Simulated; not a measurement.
# Ta2Si(101) (I4/mcm bulk, slab 8 Å thick) with one adsorbed Cl per surface cell: simulated STM, part 2 of 4

The task: relax Ta2Si(101) (I4/mcm bulk, slab 8 Å thick) with one adsorbed Cl per surface cell and compute the vacuum tail of its states by energy, as an STM tip samples it, and see how charge moves on adsorption.

DFT PBE, scalar-relativistic, plane waves, PAW. Earlier steps stand in the parts before.

## (3) Densities by energy window

The windows are in eV from the zero of bias; a denser mesh resolves them.

The input, input.yaml:

```yaml
crystal:
  lattice:
    - [5.0435429, 0.0, 0.0]
    - [1.26275619, 4.88290608, 0.0]
    - [0.0, 0.0, 28.5914893562]
  atoms:
    - { symbol: Ta, position: [0.2342478, 0.56143422, 0.314778985] }
    - { symbol: Si, position: [0.69964408, 0.69964408, 0.326589599] }
    - { symbol: Ta, position: [0.83785394, 0.16504036, 0.338400213] }
    - { symbol: Ta, position: [0.36119694, 0.03401052, 0.3831220781] }
    - { symbol: Si, position: [0.4994068, 0.4994068, 0.394932692] }
    - { symbol: Ta, position: [0.96480307, 0.63761665, 0.406743306] }
    - { symbol: Ta, position: [0.83377324, 0.16095966, 0.4514651711] }
    - { symbol: Si, position: [0.2989096496, 0.3007556307, 0.4639268579] }
    - { symbol: Ta, position: [0.4404591791, 0.765827265, 0.4754728038] }
    - { symbol: Ta, position: [0.9599157512, 0.6373509761, 0.519889167] }
    - { symbol: Si, position: [0.0978525265, 0.0995599125, 0.532884056] }
    - { symbol: Ta, position: [0.5639781512, 0.2424070612, 0.5452863399] }
    - { symbol: Ta, position: [0.4346348755, 0.7551369305, 0.5865970468] }
    - { symbol: Si, position: [0.8937195388, 0.9040889583, 0.6047069336] }
    - { symbol: Ta, position: [0.0637849516, 0.3754591937, 0.6120357986] }
    - { symbol: Cl, position: [0.1734129623, 0.3369936385, 0.6905463501] }
basis:
  ecutwfc: 420.0
  fft_grid_basis: typed
kpoints:
  mp_grid: { grid: [12, 12, 1] }
hamiltonian:
  xc: pbe
  pseudopotentials: { kind: paw }
scf:
  occupations: { method: gaussian, width: 0.1 }
output:
  forces: true
  eigenvalues: true
  band_densities:
    - { e_range: [-2.0, -1.0] }
    - { e_range: [-1.0, -0.5] }
    - { e_range: [-0.5, -0.25] }
    - { e_range: [-0.25, 0.0] }
    - { e_range: [0.0, 0.25] }
    - { e_range: [0.25, 0.5] }
    - { e_range: [0.5, 1.0] }
    - { e_range: [1.0, 1.5] }
  band_residual_tolerance: 1.0e-05
  write_potential: true
  elf: true
  write_density: true
  volumetric_format: npy
efield:
  axis: 3
  dipole_correction: true
  ramp_width: 0.04
checkpoint:
  read: start.run
  write: ck
  compress: false
  write_wavefunctions: false
  write_every: 100000
```

Launch:

```console
> dft run input.yaml --threads 4 --pin off --max-ram 8847MiB --backend cpu --events-out ev --progress --plain --runs-dir out
```

The log of the run:

```text
Warning: checkpoint.read: spin treatment differs: saved collinear, current unpolarized; the saved charge density seeds this run and the saved magnetisation is not carried: this deck is unpolarised; the saved density holds an absolute magnetisation of 5.9e-5 μB; saved orbitals and DFT+U occupations are not carried; the saved PAW projector densities are carried summed over spin
Warning: RAYON_NUM_THREADS=4 ignored (pool sized by the plan → 4); use --threads N
Engine: dft, x86_64-unknown-linux-gnu
Pseudopotentials: kind: paw
Pseudopotential: Ta, paw, valence charge 13, recommended cutoff 420 eV (normal), Ta.paw
Pseudopotential: Si, paw, valence charge 4, recommended cutoff 420 eV (normal), Si.paw
Pseudopotential: Cl, paw, valence charge 7, recommended cutoff 420 eV (normal), Cl.paw
Functional definition: PBE
  parameter kappa = 0.804
  parameter beta = 0.06672455060314922
  exchange = pbe_x(kappa = kappa, mu = beta*pi^2/3)
  correlation = pbe_c(beta = beta)
Crystal: 16 atoms, lattice volume = 704.127 Å³
Basis set: ecut = 420 eV, 13865 PW (Γ), exchange–correlation on 72×72×384 points (8 copies of the dense FFT grid, shifted against one another)
Bands: 95, of which v1, the nominal top of the filled ones, is band 79 counted from 1 (78 counted from 0)
Symmetry: 1 space group operations
Space group: P1 (ITA 1), of the structure as read, at distance tolerance 8.9e-5 Å
k-points: 74 of 144 (time reversal used)
Non-local potential: Ta, projectors of the file, l = 0: 3, l = 1: 2, l = 2: 2, l = 3: 1
Non-local potential: Si, projectors of the file, l = 0: 2, l = 1: 2, l = 2: 2
Non-local potential: Cl, projectors of the file, l = 0: 2, l = 1: 2, l = 2: 2
PAW form: soft (Blöchl's): semilocal exchange-correlation on the pseudo side does not see the compensation charge
PAW one-centre angular grid: Ta, 590 points (default); XC on 64 Gauss nodes
PAW one-centre angular grid: Si, 110 points (default); XC on 64 Gauss nodes
PAW one-centre angular grid: Cl, 110 points (default); XC on 64 Gauss nodes
Initial density: read from a saved state, or passed on in memory by an earlier SCF of this step, an earlier step, the calling program or the single point that the run made first
Initial wavefunctions: pseudopotential atomic-orbital guess
Functional: x = pbe(κ = 0.804, μ = 0.2195149727645171), c = pbe(β = 0.06672455060314922)
iter 1 solved again at ethr=3.85e-6 eV; its pass at ethr=3.10e-3 eV (dr2=6.04e-3 eV) is discarded
SCF iter   1: F=—  HF=-103583.890233 eV  |F-HF|=—  |Δ(HF+E_count)|=         —  Δρ=2.70e-4  dr2=7.24e-4  ethr=3.85e-6  p=-0.212 e·Å  D=-5.45e-2 V/Å  ΔV_dip=1.56 eV  dr2_dipole=4.18e-5  V_vac-E_F(+/−)=5.31/3.75 eV  ⟨swp⟩=3.6  Hψ=53096  notcnv=0
efield: sawtooth ramp at fractional position 0.9800 (handed on by an earlier solve), width 0.0400; the density the first Hamiltonian is built on has a dipole p = -0.212 e·Å; the dipole correction subtracts the counter field D = -5.45e-2 V/Å, which shifts the + side's vacuum level by +1.56 eV against the − side's; the planar-averaged density in the ramp window peaks in size at 1.3e-6 e/Å³
preconditioner: auto → LDOS  [metal: Δε(μ)=0.002 eV  Ē_g=5.234 eV  σ=0.100 eV  W_gap=0.01  n_scr=114 (ndim 8)  ℏωp=12.3 eV  f_vac=0.549  D(μ)=13.31/eV (n_scr^D=86)  β→1.0]
SCF iter   2: F=—  HF=-103583.890116 eV  |F-HF|=—  |Δ(HF+E_count)|=   1.16e-4  Δρ=9.51e-5  dr2=8.81e-5  ethr=4.61e-7  p=-0.211 e·Å  D=-5.43e-2 V/Å  ΔV_dip=1.55 eV  dr2_dipole=2.06e-7  V_vac-E_F(+/−)=5.31/3.75 eV  ⟨swp⟩=2.7  Hψ=14066  notcnv=0
SCF iter   3: F=—  HF=-103583.890608 eV  |F-HF|=—  |Δ(HF+E_count)|=   4.92e-4  Δρ=2.76e-5  dr2=1.67e-5  ethr=5.61e-8  p=-0.211 e·Å  D=-5.43e-2 V/Å  ΔV_dip=1.55 eV  dr2_dipole=4.75e-8  V_vac-E_F(+/−)=5.31/3.75 eV  ⟨swp⟩=2.6  Hψ=13464  notcnv=0
SCF iter   4: F=—  HF=-103583.890608 eV  |F-HF|=—  |Δ(HF+E_count)|=   5.83e-7  Δρ=1.02e-5  dr2=1.52e-6  ethr=1.06e-8  p=-0.211 e·Å  D=-5.43e-2 V/Å  ΔV_dip=1.55 eV  dr2_dipole=2.68e-8  V_vac-E_F(+/−)=5.31/3.75 eV  ⟨swp⟩=2.7  Hψ=13638  notcnv=0
SCF iter   5: F=—  HF=-103583.890608 eV  |F-HF|=—  |Δ(HF+E_count)|=   1.67e-7  Δρ=2.97e-6  dr2=1.78e-7  ethr=9.65e-10  p=-0.211 e·Å  D=-5.43e-2 V/Å  ΔV_dip=1.55 eV  dr2_dipole=1.37e-11  V_vac-E_F(+/−)=5.31/3.75 eV  ⟨swp⟩=2.0  Hψ=10454  notcnv=0
SCF iter   6: F=-103583.890608 eV  HF=-103583.890608 eV  |F-HF|=1.62e-8  |Δ(HF+E_count)|=   1.12e-7  Δρ=1.12e-6  dr2=2.21e-8  ethr=6.37e-11  p=-0.211 e·Å  D=-5.43e-2 V/Å  ΔV_dip=1.55 eV  dr2_dipole=1.13e-9  V_vac-E_F(+/−)=5.31/3.75 eV  ⟨swp⟩=26.6  Hψ=70334  notcnv=0
SCF 1 converged in 6 iterations: F = -103583.890608 eV  dr2 = 2.21e-8
NSCF: frozen V_eff on 74 k-points
efield: sawtooth ramp at fractional position 0.9800 (kept from the solve that this one continues, or follows in the run), width 0.0400; the density the first Hamiltonian is built on has a dipole p = -0.211 e·Å; the dipole correction subtracts the counter field D = -5.43e-2 V/Å, which shifts the + side's vacuum level by +1.55 eV against the − side's; the planar-averaged density in the ramp window peaks in size at 1.3e-6 e/Å³
WARN: The output density's exchange-correlation potential varies sharply where the density is thin. Do not read a vacuum level from v_tot or v_xc, or from such a field of the output density. On a cell that repeats whose density bears no net charge and no dipole along the vacuum's axis use v_es (v_loc + v_h of the components); under efield.dipole_correction with no amplitude use v_es + v_field, which holds any external_charges[].barrier, or the levels of the report's work_function block, which leave it out; under a non-zero efield.amplitude the vacuum is tilted and has no level; on a cell that repeats and bears such a dipole with no correction it is tilted too, and efield.dipole_correction with no amplitude gives each side of its ramp a level where efield: is served; in a cell that repeats whose density bears a net charge (total_charge, or a fill off its count) it is curved and has none; of a slab under crystal.periodic whose density bears no net charge use v_es, which has a level on each side, short of where the two are joined; of another it falls or rises all the way out and has none; of a slab beside external_charges read slab_vacuum_level instead, which it has where they leave it neutral. The grid or the basis barely resolves most such structure, and the values can differ between equally converged runs; as a rule a tighter scf.convergence.dr2_threshold does not remove it. Where the density itself ripples (under the LDA too) a higher basis.ecutwfc lessens it. The files hold the spikes' plane waves up to the density's cutoff. Files: v_tot_of_output_density and the like, and their columns of v_z.tsv (output.write_potential); v_xc_of_output_density and the like, and their columns of v_comp_z.tsv (output.write_potential_components). Measured: with its Gaussian average of σ = 0.25 Å subtracted twice, the exchange-correlation potential is over 0.1 eV at 458 of the grid points where the equally averaged density (valence and model cores) is under 1e-3 e/Å³, and 0.524 eV at the most among them, at an averaged density of 9.4e-4 e/Å³. The input density's (outcome.potential() and, of a run that writes arrays, v_tot and v_xc) is over 0.1 eV, so measured, at 461 points of its own thin density, 0.524 eV at the most. See output.write_potential in the manual, Limitations
SCF converged after 6 iterations
Free energy (F): -103583.890608 eV
Harris-Foulkes:  -103583.890608 eV  (|F-HF|=1.62e-8)
Internal energy: -103583.824081 eV  (E = F + TS)
E sigma→0 (E₀):  -103583.857344 eV
Entropy (-TS):   -0.066527 eV (-4.158 meV/atom)
Fermi energy:    3.353627 eV
Dipole field:    D = -0.054276 V/Å  (p = -0.211202 e·Å, saw-weighted, corrected)
Work function:   Φ+ = 5.3055 eV   Φ− = 3.7537 eV
Levels:          The Fermi level and band energies are counted from a zero that moves with the ramp; work functions are not
--- Per-component energies (eV) ---
  E_band       = -3189.979549
  E_kinetic    = 4018.873777
  E_local      = -178713.521846  (includes V_loc(G=0)·N_el)
  E_nonlocal   = 298.284116
  E_hartree    = 87372.736964
  E_xc         = -2567.441936
  E_vxc        = -2395.654430  (∫ρ·V_xc dr)
  E_paw        = -87187.531869  (= ΣΔE_a)
  E_vpaw       = -1137.050038  (= ΣTr[D̂ρ^β])
  E_aug_tail   = 0.001596  (compensation charges beyond the density's cutoff)
  E_efield     = 0.005732  (sawtooth field / dipole correction)
  E_vefield    = -6.404962  (∫n·V_field dr)
  E_ewald      = 73194.769385
  E_smearing   = -0.066527  (= −TS)
  E_closure    = -0.000000  (closes the sum)
  Σ components = -103583.890608   (vs F -103583.890608, Δ=0.00e0)
--- Forces (eV/Å), atoms counted from 1 ---
  atom   1  Ta    -0.57797621    -0.17891293     2.08466159
  atom   2  Si     0.15901325     0.07230499    -1.31436439
  atom   3  Ta     0.35742472     0.15984490     0.41181935
  atom   4  Ta    -0.38888833     0.34326582    -0.74234548
  atom   5  Si     0.10663185    -0.14390915    -0.33983594
  atom   6  Ta     0.28159230    -0.00904883    -0.22615078
  atom   7  Ta     0.06841286    -0.26165113     0.09652592
  atom   8  Si    -0.00869911     0.00635363    -0.01201341
  atom   9  Ta     0.02770576    -0.00395817     0.00533621
  atom  10  Ta    -0.00070696     0.00249518     0.01691193
  atom  11  Si    -0.00308991    -0.01346672     0.00938462
  atom  12  Ta    -0.00922116     0.03375100     0.01028408
  atom  13  Ta    -0.01126843    -0.01300073     0.01377119
  atom  14  Si     0.00607215     0.04181463    -0.02334911
  atom  15  Ta    -0.01331303    -0.03328540     0.02292354
  atom  16  Cl     0.00631382    -0.00258731    -0.01358447
  max |Σ_I F_I| component: 2.52e-5 eV/Å
--- Band table (eV; the first three rows and the last of 74) ---
  k-point 0: bands = ["-64.8854", "-64.8852", "-64.5924", "-64.5510", "-64.4362", "-64.4126", "-64.3650", "-64.3596", "-64.3547", "-64.3241", "-31.5963", "-31.5782", "-31.3921", "-31.3255", "-31.3202", "-31.3113", "-31.2619", "-31.2284", "-31.2169", "-31.1783", "-31.1610", "-31.1340", "-31.0846", "-31.0697", "-31.0529", "-31.0358", "-31.0220", "-31.0083", "-30.9945", "-30.9468", "-30.9264", "-30.9124", "-30.8532", "-30.7781", "-30.7605", "-30.6502", "-30.5933", "-30.5777", "-30.5733", "-30.5281", "-12.1630", "-8.2165", "-7.1863", "-5.9023", "-4.6559", "-3.9965", "-1.7671", "-1.6684", "-1.5033", "-1.1106", "-0.9644", "-0.8487", "-0.7294", "-0.5034", "-0.2907", "-0.2476", "-0.1608", "0.1619", "0.3574", "0.4069", "0.6933", "0.9382", "1.0036", "1.0723", "1.0846", "1.1293", "1.2673", "1.3487", "1.3815", "1.7115", "1.7255", "2.0737", "2.2326", "2.3532", "2.5594", "2.8923", "3.0158", "3.3721", "3.4213", "3.7548", "3.8634", "4.0128", "4.2837", "4.5713", "4.6996", "4.8162", "4.8860", "5.0186", "5.0816", "5.1986", "5.3805", "5.5328", "5.5485", "5.5920", "5.8526"]
  k-point 1: bands = ["-64.8854", "-64.8852", "-64.5923", "-64.5510", "-64.4358", "-64.4124", "-64.3650", "-64.3599", "-64.3549", "-64.3243", "-31.5970", "-31.5783", "-31.3901", "-31.3266", "-31.3190", "-31.3101", "-31.2712", "-31.2264", "-31.2107", "-31.1799", "-31.1559", "-31.1324", "-31.0881", "-31.0695", "-31.0515", "-31.0372", "-31.0240", "-31.0046", "-30.9938", "-30.9477", "-30.9302", "-30.9126", "-30.8469", "-30.7781", "-30.7575", "-30.6531", "-30.5939", "-30.5785", "-30.5756", "-30.5323", "-12.1624", "-8.1732", "-7.1533", "-5.8848", "-4.6508", "-3.9721", "-1.9629", "-1.7240", "-1.5096", "-1.1703", "-1.0252", "-0.8149", "-0.6718", "-0.4319", "-0.2879", "-0.2522", "-0.0761", "0.1575", "0.2248", "0.5430", "0.6499", "0.9409", "1.0052", "1.0354", "1.1079", "1.1675", "1.2452", "1.3413", "1.3724", "1.6408", "1.7568", "2.0561", "2.1565", "2.3736", "2.6306", "2.9138", "3.0277", "3.3470", "3.4419", "3.7393", "3.7775", "4.0568", "4.2557", "4.4723", "4.6552", "4.7073", "4.8698", "5.0149", "5.1253", "5.2125", "5.4137", "5.5268", "5.5736", "5.6468", "5.8818"]
  k-point 2: bands = ["-64.8854", "-64.8851", "-64.5919", "-64.5510", "-64.4347", "-64.4120", "-64.3651", "-64.3607", "-64.3554", "-64.3249", "-31.5988", "-31.5786", "-31.3852", "-31.3294", "-31.3176", "-31.3057", "-31.2856", "-31.2255", "-31.2045", "-31.1751", "-31.1507", "-31.1262", "-31.0900", "-31.0716", "-31.0521", "-31.0387", "-31.0253", "-31.0024", "-30.9891", "-30.9507", "-30.9352", "-30.9145", "-30.8329", "-30.7774", "-30.7499", "-30.6603", "-30.5961", "-30.5857", "-30.5788", "-30.5425", "-12.1607", "-8.0477", "-7.0603", "-5.8403", "-4.6414", "-3.9037", "-2.3387", "-1.8625", "-1.6014", "-1.2088", "-1.1516", "-0.8312", "-0.5719", "-0.3941", "-0.2919", "-0.2335", "0.0541", "0.1292", "0.1919", "0.5492", "0.6992", "0.8824", "0.9732", "1.0817", "1.1223", "1.1737", "1.2529", "1.3264", "1.4000", "1.5372", "1.7929", "1.9704", "2.0721", "2.4047", "2.6894", "2.9472", "3.0759", "3.2856", "3.3963", "3.6847", "3.7601", "4.0880", "4.1846", "4.3044", "4.5221", "4.5954", "4.8041", "4.9886", "5.1528", "5.2583", "5.4573", "5.5736", "5.6698", "5.7269", "5.9254"]
  k-point 73: bands = ["-64.8852", "-64.8849", "-64.5901", "-64.5487", "-64.4224", "-64.4095", "-64.3708", "-64.3664", "-64.3610", "-64.3273", "-31.6058", "-31.5874", "-31.4021", "-31.3445", "-31.3358", "-31.3275", "-31.3083", "-31.2638", "-31.2214", "-31.1481", "-31.1289", "-31.1172", "-31.0767", "-31.0553", "-31.0364", "-31.0313", "-31.0033", "-30.9938", "-30.9524", "-30.9124", "-30.8956", "-30.8749", "-30.7948", "-30.7544", "-30.7236", "-30.7020", "-30.6637", "-30.6514", "-30.6018", "-30.5806", "-12.1477", "-6.6023", "-6.3517", "-5.6818", "-4.7402", "-3.1308", "-2.7353", "-2.6038", "-2.2251", "-2.0540", "-1.8701", "-1.2354", "-0.9528", "-0.8508", "-0.6584", "-0.4928", "-0.3569", "-0.2724", "-0.0135", "0.3034", "0.5056", "0.9919", "1.1226", "1.2669", "1.3748", "1.5011", "1.5324", "1.6813", "1.8237", "1.9739", "2.0634", "2.1676", "2.2734", "2.5774", "2.6927", "2.7438", "2.8221", "3.1352", "3.3182", "3.3954", "3.6857", "3.7980", "4.1015", "4.1677", "4.2167", "4.3365", "4.4080", "4.4657", "4.6365", "4.7264", "5.0344", "5.2722", "5.4422", "5.5566", "5.6488"]
--- Band densities, each state counted as filled ---
  window                                       electrons  max residual (eV)  cut levels
  e_range: [-2, -1]                            13.277778             3.5e-9           0
  e_range: [-1, -0.5]                           5.416667             3.5e-9           0
  e_range: [-0.5, -0.25]                        2.513889             3.5e-9           0
  e_range: [-0.25, 0]                           2.750000             5.2e-9           0
  e_range: [0, 0.25]                            3.097222             4.8e-6           0
  e_range: [0.25, 0.5]                          2.500000             3.5e-6           0
  e_range: [0.5, 1]                             5.847222             3.5e-6           0
  e_range: [1, 1.5]                             6.611111             3.1e-6           0
```

Run time: 1.9 min. Hardware: 4 threads of AMD EPYC 9R45 (Zen 5), shared host; peak memory 4.9 GiB.

Read from this run: work function 5.31 eV (top face), 3.75 eV (bottom face); dipole along +c -0.211 e·Å per cell.

band_densities.tsv:

```
# window	n_electrons	max_residual_ev	n_cut_levels
# fermi_ev = 3.353627
# range_zeros_ev = 3.353627
# range_zeros_ev: from where a range's energies are measured, in spin up and in spin down where the run solves two channels
e_range_-2_-1	13.277778	3.532e-9	0
e_range_-1_-0.5	5.416667	3.482e-9	0
e_range_-0.5_-0.25	2.513889	3.464e-9	0
e_range_-0.25_0	2.750000	5.194e-9	0
e_range_0_0.25	3.097222	4.759e-6	0
e_range_0.25_0.5	2.500000	3.533e-6	0
e_range_0.5_1	5.847222	3.472e-6	0
e_range_1_1.5	6.611111	3.072e-6	0
```

[end of part 2 of 4]
